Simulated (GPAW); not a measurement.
Runs of GPAW 26.7.0 on GaGe3. It takes space group Pm-3m (No. 221, cubic). The conventional cell has a = 4.278 Å, b = 4.278 Å, c = 4.278 Å, α = 90.00°, β = 90.00°, γ = 90.00°. Ge (site symmetry 4/mmm) is surrounded by 8 Ge at 3.03 Å and 4 Ga at 3.03 Å. Ga (site symmetry m-3m) is surrounded by 12 Ge at 3.03 Å. The cell comes from a database or a generator and needn't be the stable form of this composition.

| level | gap on the mesh (eV) | pressure (GPa) | relaxed volume (Å³/atom) |
| --- | --- | --- | --- |
| PBEsol+D3(BJ) | none | -0.2 | 17.66 |
| PBEsol | none | 0.0 | (b) |
| PBEsol+D3(BJ)+ATM | none | -0.1 | (a) |
| PBEsol+D3 | none | -0.1 | 17.98 |
| PBEsol+D4 | none | -0.1 | 17.89 |

Alike in all rows: task relaxation of cell and atoms; potentials or basis PAW data sets generated in the run's folder for this functional, pw; no spin polarisation; cell relaxed; k mesh 6 × 6 × 6; cutoff (eV) 600; smearing fermi-dirac 0.05 eV.

**Question.** Estimate the missing entries.

**Answer.** (a) 17.74; (b) 18.40.

Caveats: the real-space grid changes only in steps as the cell moves; pairwise dispersion overbinds metals, which lowers pressure and volume (some runs).

A k mesh can miss the band edges, and the runs leave out spin-orbit coupling on Ga, Ge.

A gap of «none» marks a metal or a gap under the smearing width.

Timing: 5 timed runs behind this (inputs of 4 atoms) needed 60 to 67 s of wall time each (median 66 s), on one thread of Arm Neoverse V1. For example: PBEsol cell relaxation, 60 s; PBEsol+D3(BJ) cell relaxation, 65 s; PBEsol+D3 cell relaxation, 66 s; PBEsol+D4 cell relaxation, 67 s. The times give a sense of scale, and aren't a controlled comparison. The hosts were shared with other jobs, which can slow a run.
